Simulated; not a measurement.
# GeN₂ (triplet): PBE, r2SCAN, PBE0, B3LYP, BHLYP over vertical spin and charge gaps and displaced geometries, cc-pVDZ, part 2 of 3

Gaussian basis; cc-pVDZ, all electrons in the functionals. The steps go on from the part before.

### Step 12. r2SCAN, charge 1, doublet

File in.yaml:

```yaml
crystal:
  periodic: [false, false, false]
  atoms:
    - {symbol: N, position_ang: [0.000000, 0.000000, 1.715500]}
    - {symbol: Ge, position_ang: [0.000000, 0.000000, 0.000000]}
    - {symbol: N, position_ang: [0.000000, 0.000000, -1.715500]}
basis:
  gaussian: {orbitals: cc-pVDZ}
total_charge: 1
magnetization: {spin_polarized: true, initial_magnetization: 1}
hamiltonian: {xc: {name: r2SCAN}}
```

On the command line:

```console
> dft run in.yaml --threads 1 --pin off --events-out ev --progress --plain --max-ram 2393MiB
```

Standard output, cut to the lines that bear on the results:

```text
Functional definition: r2SCAN
  name "r2SCAN"
  cite "Furness, Kaplan, Ning, Perdew & Sun, J. Phys. Chem. Lett. 11, 8208 (2020) doi:10.1021/acs.jpclett.0c02405"
  cite "Furness, Kaplan, Ning, Perdew & Sun, J. Phys. Chem. Lett. 11, 9248 (2020) doi:10.1021/acs.jpclett.0c03077"
  parent r2scan
[...]
601 factors; integrals over basis functions are off by at most 4.6e-4 eV
[...]
mean field -59478.98408468 eV, -2185.8123488085 hartree, gradient 2.1e-5 eV, S^2 1.699855; 24 other end points of the search recorded, 0 dependent functions left out
reference -59478.98409287 eV, -2185.8123491094 hartree; 23, 22 occupied and 32, 33 virtual orbitals, 601 factors
Total energy: -59478.98409287 eV, -2185.8123491094 hartree
```

Wall time 53 s (1 thread of Arm Neoverse V1, shared host).

From the report: ⟨S²⟩ of the determinant 1.700 (pure doublet: 0.75). The determinant is far from a pure spin state, so its energy mixes those of several spin states (harmless only where they are near-degenerate, as at dissociation).

From charge 0, triplet: +10.750 eV.

### Step 13. r2SCAN, charge 1, quartet

in.yaml, as its differences from that of step 12:

```diff
@@ -9,3 +9,3 @@
 total_charge: 1
-magnetization: {spin_polarized: true, initial_magnetization: 1}
+magnetization: {spin_polarized: true, initial_magnetization: 3}
 hamiltonian: {xc: {name: r2SCAN}}
```

The command is unchanged.

Standard output, cut to the lines that bear on the results:

```text
Functional definition: r2SCAN
  name "r2SCAN"
  cite "Furness, Kaplan, Ning, Perdew & Sun, J. Phys. Chem. Lett. 11, 8208 (2020) doi:10.1021/acs.jpclett.0c02405"
  cite "Furness, Kaplan, Ning, Perdew & Sun, J. Phys. Chem. Lett. 11, 9248 (2020) doi:10.1021/acs.jpclett.0c03077"
  parent r2scan
[...]
601 factors; integrals over basis functions are off by at most 4.6e-4 eV
[...]
mean field -59479.07568007 eV, -2185.8157148770 hartree, gradient 5.1e-6 eV, S^2 3.850711; 9 other end points of the search recorded, 0 dependent functions left out
reference -59479.07568834 eV, -2185.8157151810 hartree; 24, 21 occupied and 31, 34 virtual orbitals, 601 factors
Total energy: -59479.07568834 eV, -2185.8157151810 hartree
```

It took 14 s on 1 thread of Arm Neoverse V1, shared host.

From the report: ⟨S²⟩ of the determinant 3.851 (pure quartet: 3.75).

From charge 0, triplet: +10.658 eV.

### Step 14. r2SCAN, displaced geometry v1

File in.yaml:

```yaml
crystal:
  periodic: [false, false, false]
  atoms:
    - {symbol: N, position_ang: [-0.015433, -0.009008, 1.737140]}
    - {symbol: Ge, position_ang: [-0.016266, -0.025151, 0.010487]}
    - {symbol: N, position_ang: [0.031698, 0.034159, -1.747627]}
basis:
  gaussian: {orbitals: cc-pVDZ}
magnetization: {spin_polarized: true, initial_magnetization: 2}
hamiltonian: {xc: {name: r2SCAN}}
```

The command is unchanged.

Standard output, cut to the lines that bear on the results:

```text
Functional definition: r2SCAN
  name "r2SCAN"
  cite "Furness, Kaplan, Ning, Perdew & Sun, J. Phys. Chem. Lett. 11, 8208 (2020) doi:10.1021/acs.jpclett.0c02405"
  cite "Furness, Kaplan, Ning, Perdew & Sun, J. Phys. Chem. Lett. 11, 9248 (2020) doi:10.1021/acs.jpclett.0c03077"
  parent r2scan
[...]
601 factors; integrals over basis functions are off by at most 4.6e-4 eV
[...]
mean field -59489.73687076 eV, -2186.2075064084 hartree, gradient 1.1e-5 eV, S^2 2.237256; 4 other end points of the search recorded, 0 dependent functions left out
reference -59489.73687879 eV, -2186.2075067037 hartree; 24, 22 occupied and 31, 33 virtual orbitals, 601 factors
Total energy: -59489.73687879 eV, -2186.2075067037 hartree
```

Wall time 6 s (1 thread of Arm Neoverse V1, shared host).

From the report: ⟨S²⟩ of the determinant 2.237 (pure triplet: 2.00).

From charge 0, triplet: -0.003 eV.

### Step 15. r2SCAN, displaced geometry v2

File in.yaml:

```yaml
crystal:
  periodic: [false, false, false]
  atoms:
    - {symbol: N, position_ang: [0.084376, 0.005225, 1.710498]}
    - {symbol: Ge, position_ang: [-0.080498, 0.013599, 0.006591]}
    - {symbol: N, position_ang: [-0.003878, -0.018825, -1.717089]}
basis:
  gaussian: {orbitals: cc-pVDZ}
magnetization: {spin_polarized: true, initial_magnetization: 2}
hamiltonian: {xc: {name: r2SCAN}}
```

Launched as before.

Standard output, cut to the lines that bear on the results:

```text
Functional definition: r2SCAN
  name "r2SCAN"
  cite "Furness, Kaplan, Ning, Perdew & Sun, J. Phys. Chem. Lett. 11, 8208 (2020) doi:10.1021/acs.jpclett.0c02405"
  cite "Furness, Kaplan, Ning, Perdew & Sun, J. Phys. Chem. Lett. 11, 9248 (2020) doi:10.1021/acs.jpclett.0c03077"
  parent r2scan
[...]
601 factors; integrals over basis functions are off by at most 4.7e-4 eV
[...]
mean field -59489.72667125 eV, -2186.2071315836 hartree, gradient 1.4e-5 eV, S^2 2.219857; 2 other end points of the search recorded, 0 dependent functions left out
reference -59489.72667935 eV, -2186.2071318811 hartree; 24, 22 occupied and 31, 33 virtual orbitals, 601 factors
Total energy: -59489.72667935 eV, -2186.2071318811 hartree
```

Run time: 5.5 s. Hardware: 1 thread of Arm Neoverse V1, shared host.

From the report: ⟨S²⟩ of the determinant 2.220 (pure triplet: 2.00).

From charge 0, triplet: +0.007 eV.

### Step 16. PBE0, charge 0, triplet

File in.yaml:

```yaml
crystal:
  periodic: [false, false, false]
  atoms:
    - {symbol: N, position_ang: [0.000000, 0.000000, 1.715500]}
    - {symbol: Ge, position_ang: [0.000000, 0.000000, 0.000000]}
    - {symbol: N, position_ang: [0.000000, 0.000000, -1.715500]}
basis:
  gaussian: {orbitals: cc-pVDZ}
magnetization: {spin_polarized: true, initial_magnetization: 2}
hamiltonian: {xc: {name: PBE0}}
output: {orbitals: {seedname: orbitals}}
```

The command is unchanged.

Standard output, cut to the lines that bear on the results:

```text
Functional definition: PBE0
  name "PBE0"
  cite "Adamo & Barone, J. Chem. Phys. 110, 6158 (1999) doi:10.1063/1.478522"
  cite "Perdew, Burke & Ernzerhof, Phys. Rev. Lett. 77, 3865 (1996) doi:10.1103/PhysRevLett.77.3865"
  parent pbe
[...]
601 factors; integrals over basis functions are off by at most 4.6e-4 eV
[...]
mean field -59480.67342075 eV, -2185.8744307642 hartree, gradient 4.0e-6 eV, S^2 2.262544; 1 other end points of the search recorded, 0 dependent functions left out
reference -59480.67343937 eV, -2185.8744314485 hartree; 24, 22 occupied and 31, 33 virtual orbitals, 601 factors
Total energy: -59480.67343937 eV, -2185.8744314485 hartree
```

It took 2.7 s on 1 thread of Arm Neoverse V1, shared host.

From the report: ⟨S²⟩ of the determinant 2.263 (pure triplet: 2.00).

### Step 17. PBE0, charge 0, singlet

in.yaml, as its differences from that of step 16:

```diff
@@ -8,4 +8,4 @@
   gaussian: {orbitals: cc-pVDZ}
-magnetization: {spin_polarized: true, initial_magnetization: 2}
+magnetization: {spin_polarized: true, initial_magnetization: 0}
 hamiltonian: {xc: {name: PBE0}}
-output: {orbitals: {seedname: orbitals}}
+output: {forces: true, orbitals: {seedname: orbitals}}
```

Launched as before.

Standard output:

```text
Functional definition: PBE0
  name "PBE0"
  cite "Adamo & Barone, J. Chem. Phys. 110, 6158 (1999) doi:10.1063/1.478522"
  cite "Perdew, Burke & Ernzerhof, Phys. Rev. Lett. 77, 3865 (1996) doi:10.1103/PhysRevLett.77.3865"
  parent pbe
  parameter a = 0.25
  parameter kappa = 0.804
  parameter beta = 0.06672455060314922
  exchange = (1 - a)*pbe_x(kappa = kappa, mu = beta*pi^2/3) + a*exact_x
  correlation = pbe_c(beta = beta)
601 factors; integrals over basis functions are off by at most 4.6e-4 eV
mean field evaluation 1: about -59473.4912 eV, gradient 3.3e1 eV
mean field evaluation 2: about -59457.1951 eV, gradient 6.2e1 eV
mean field evaluation 4: about -59478.7963 eV, gradient 5.1e0 eV
mean field evaluation 8: about -59478.9570 eV, gradient 2.3e-1 eV
mean field evaluation 16: about -59478.9572 eV, gradient 7.8e-5 eV
mean field evaluation 32: about -59480.1713 eV, gradient 2.2e-4 eV
mean field evaluation 64: about -59480.1113 eV, gradient 7.3e-1 eV
mean field evaluation 96: about -59480.1587 eV, gradient 4.6e-1 eV
mean field -59480.17127978 eV, -2185.8559774239 hartree, gradient 1.4e-5 eV, S^2 1.048631; 11 other end points of the search recorded, 0 dependent functions left out
the calculation of the forces begins
reference -59480.17129698 eV, -2185.8559780560 hartree; 23, 23 occupied and 32, 32 virtual orbitals, 601 factors
Total energy: -59480.17129698 eV, -2185.8559780560 hartree
Atom 0 at     0.000000     0.000000     1.715500 Å, force    -0.000000     0.000000     0.288711 eV/Å
Atom 1 at     0.000000     0.000000     0.000000 Å, force     0.000000    -0.000000     0.000000 eV/Å
Atom 2 at     0.000000     0.000000    -1.715500 Å, force    -0.000000     0.000000    -0.288711 eV/Å
Dipole moment:     0.000000     0.000000    -0.000000 e Å
```

Run time: 12 s. Hardware: 1 thread of Arm Neoverse V1, shared host.

From the report: ⟨S²⟩ of the determinant 1.049 (pure singlet: 0.00). The determinant is far from a pure spin state, so its energy mixes those of several spin states (harmless only where they are near-degenerate, as at dissociation).

From charge 0, triplet: +0.502 eV.

### Step 18. PBE0, charge 0, quintet

in.yaml, as its differences from that of step 17:

```diff
@@ -8,4 +8,4 @@
   gaussian: {orbitals: cc-pVDZ}
-magnetization: {spin_polarized: true, initial_magnetization: 0}
+magnetization: {spin_polarized: true, initial_magnetization: 4}
 hamiltonian: {xc: {name: PBE0}}
-output: {forces: true, orbitals: {seedname: orbitals}}
+output: {orbitals: {seedname: orbitals}}
```

The command is unchanged.

Standard output, cut to the lines that bear on the results:

```text
Functional definition: PBE0
  name "PBE0"
  cite "Adamo & Barone, J. Chem. Phys. 110, 6158 (1999) doi:10.1063/1.478522"
  cite "Perdew, Burke & Ernzerhof, Phys. Rev. Lett. 77, 3865 (1996) doi:10.1103/PhysRevLett.77.3865"
  parent pbe
[...]
601 factors; integrals over basis functions are off by at most 4.6e-4 eV
[...]
mean field -59477.25749520 eV, -2185.7488978154 hartree, gradient 3.7e-6 eV, S^2 6.102933; 4 other end points of the search recorded, 0 dependent functions left out
reference -59477.25751374 eV, -2185.7488984968 hartree; 25, 21 occupied and 30, 34 virtual orbitals, 601 factors
Total energy: -59477.25751374 eV, -2185.7488984968 hartree
```

It took 6 s on 1 thread of Arm Neoverse V1, shared host.

From the report: ⟨S²⟩ of the determinant 6.103 (pure quintet: 6.00).

From charge 0, triplet: +3.416 eV.

### Step 19. PBE0, charge 1, doublet

in.yaml, as its differences from that of step 18:

```diff
@@ -8,3 +8,4 @@
   gaussian: {orbitals: cc-pVDZ}
-magnetization: {spin_polarized: true, initial_magnetization: 4}
+total_charge: 1
+magnetization: {spin_polarized: true, initial_magnetization: 1}
 hamiltonian: {xc: {name: PBE0}}
```

The command is unchanged.

Standard output, cut to the lines that bear on the results:

```text
Functional definition: PBE0
  name "PBE0"
  cite "Adamo & Barone, J. Chem. Phys. 110, 6158 (1999) doi:10.1063/1.478522"
  cite "Perdew, Burke & Ernzerhof, Phys. Rev. Lett. 77, 3865 (1996) doi:10.1103/PhysRevLett.77.3865"
  parent pbe
[...]
601 factors; integrals over basis functions are off by at most 4.6e-4 eV
[...]
mean field -59470.06467847 eV, -2185.4845666762 hartree, gradient 2.1e-5 eV, S^2 1.744259; 15 other end points of the search recorded, 0 dependent functions left out
reference -59470.06469690 eV, -2185.4845673535 hartree; 23, 22 occupied and 32, 33 virtual orbitals, 601 factors
Total energy: -59470.06469690 eV, -2185.4845673535 hartree
```

It took 14 s on 1 thread of Arm Neoverse V1, shared host.

From the report: ⟨S²⟩ of the determinant 1.744 (pure doublet: 0.75). The determinant is far from a pure spin state, so its energy mixes those of several spin states (harmless only where they are near-degenerate, as at dissociation).

From charge 0, triplet: +10.609 eV.

### Step 20. PBE0, charge 1, quartet

in.yaml, as its differences from that of step 19:

```diff
@@ -9,3 +9,3 @@
 total_charge: 1
-magnetization: {spin_polarized: true, initial_magnetization: 1}
+magnetization: {spin_polarized: true, initial_magnetization: 3}
 hamiltonian: {xc: {name: PBE0}}
```

Same command.

Standard output, cut to the lines that bear on the results:

```text
Functional definition: PBE0
  name "PBE0"
  cite "Adamo & Barone, J. Chem. Phys. 110, 6158 (1999) doi:10.1063/1.478522"
  cite "Perdew, Burke & Ernzerhof, Phys. Rev. Lett. 77, 3865 (1996) doi:10.1103/PhysRevLett.77.3865"
  parent pbe
[...]
601 factors; integrals over basis functions are off by at most 4.6e-4 eV
[...]
mean field -59470.20520326 eV, -2185.4897308669 hartree, gradient 6.1e-6 eV, S^2 3.876269; 2 other end points of the search recorded, 0 dependent functions left out
reference -59470.20522137 eV, -2185.4897315324 hartree; 24, 21 occupied and 31, 34 virtual orbitals, 601 factors
Total energy: -59470.20522137 eV, -2185.4897315324 hartree
```

Wall time 3.3 s (1 thread of Arm Neoverse V1, shared host).

From the report: ⟨S²⟩ of the determinant 3.876 (pure quartet: 3.75).

From charge 0, triplet: +10.468 eV.

### Step 21. PBE0, displaced geometry v1

File in.yaml:

```yaml
crystal:
  periodic: [false, false, false]
  atoms:
    - {symbol: N, position_ang: [-0.015433, -0.009008, 1.737140]}
    - {symbol: Ge, position_ang: [-0.016266, -0.025151, 0.010487]}
    - {symbol: N, position_ang: [0.031698, 0.034159, -1.747627]}
basis:
  gaussian: {orbitals: cc-pVDZ}
magnetization: {spin_polarized: true, initial_magnetization: 2}
hamiltonian: {xc: {name: PBE0}}
output: {orbitals: {seedname: orbitals}}
```

Launched as before.

Standard output, cut to the lines that bear on the results:

```text
Functional definition: PBE0
  name "PBE0"
  cite "Adamo & Barone, J. Chem. Phys. 110, 6158 (1999) doi:10.1063/1.478522"
  cite "Perdew, Burke & Ernzerhof, Phys. Rev. Lett. 77, 3865 (1996) doi:10.1103/PhysRevLett.77.3865"
  parent pbe
[...]
601 factors; integrals over basis functions are off by at most 4.6e-4 eV
[...]
mean field -59480.66582706 eV, -2185.8741517011 hartree, gradient 1.5e-5 eV, S^2 2.290502; 4 other end points of the search recorded, 0 dependent functions left out
reference -59480.66584548 eV, -2185.8741523781 hartree; 24, 22 occupied and 31, 33 virtual orbitals, 601 factors
Total energy: -59480.66584548 eV, -2185.8741523781 hartree
```

Run time: 3.6 s. Hardware: 1 thread of Arm Neoverse V1, shared host.

From the report: ⟨S²⟩ of the determinant 2.291 (pure triplet: 2.00).

From charge 0, triplet: +0.008 eV.

### Step 22. PBE0, displaced geometry v2

File in.yaml:

```yaml
crystal:
  periodic: [false, false, false]
  atoms:
    - {symbol: N, position_ang: [0.084376, 0.005225, 1.710498]}
    - {symbol: Ge, position_ang: [-0.080498, 0.013599, 0.006591]}
    - {symbol: N, position_ang: [-0.003878, -0.018825, -1.717089]}
basis:
  gaussian: {orbitals: cc-pVDZ}
magnetization: {spin_polarized: true, initial_magnetization: 2}
hamiltonian: {xc: {name: PBE0}}
output: {orbitals: {seedname: orbitals}}
```

The command is unchanged.

Standard output, cut to the lines that bear on the results:

```text
Functional definition: PBE0
  name "PBE0"
  cite "Adamo & Barone, J. Chem. Phys. 110, 6158 (1999) doi:10.1063/1.478522"
  cite "Perdew, Burke & Ernzerhof, Phys. Rev. Lett. 77, 3865 (1996) doi:10.1103/PhysRevLett.77.3865"
  parent pbe
[...]
601 factors; integrals over basis functions are off by at most 4.7e-4 eV
[...]
mean field -59480.66596124 eV, -2185.8741566320 hartree, gradient 4.4e-6 eV, S^2 2.270564; 2 other end points of the search recorded, 0 dependent functions left out
reference -59480.66597968 eV, -2185.8741573097 hartree; 24, 22 occupied and 31, 33 virtual orbitals, 601 factors
Total energy: -59480.66597968 eV, -2185.8741573097 hartree
```

It took 3.2 s on 1 thread of Arm Neoverse V1, shared host.

From the report: ⟨S²⟩ of the determinant 2.271 (pure triplet: 2.00).

From charge 0, triplet: +0.007 eV.

[end of part 2 of 3]
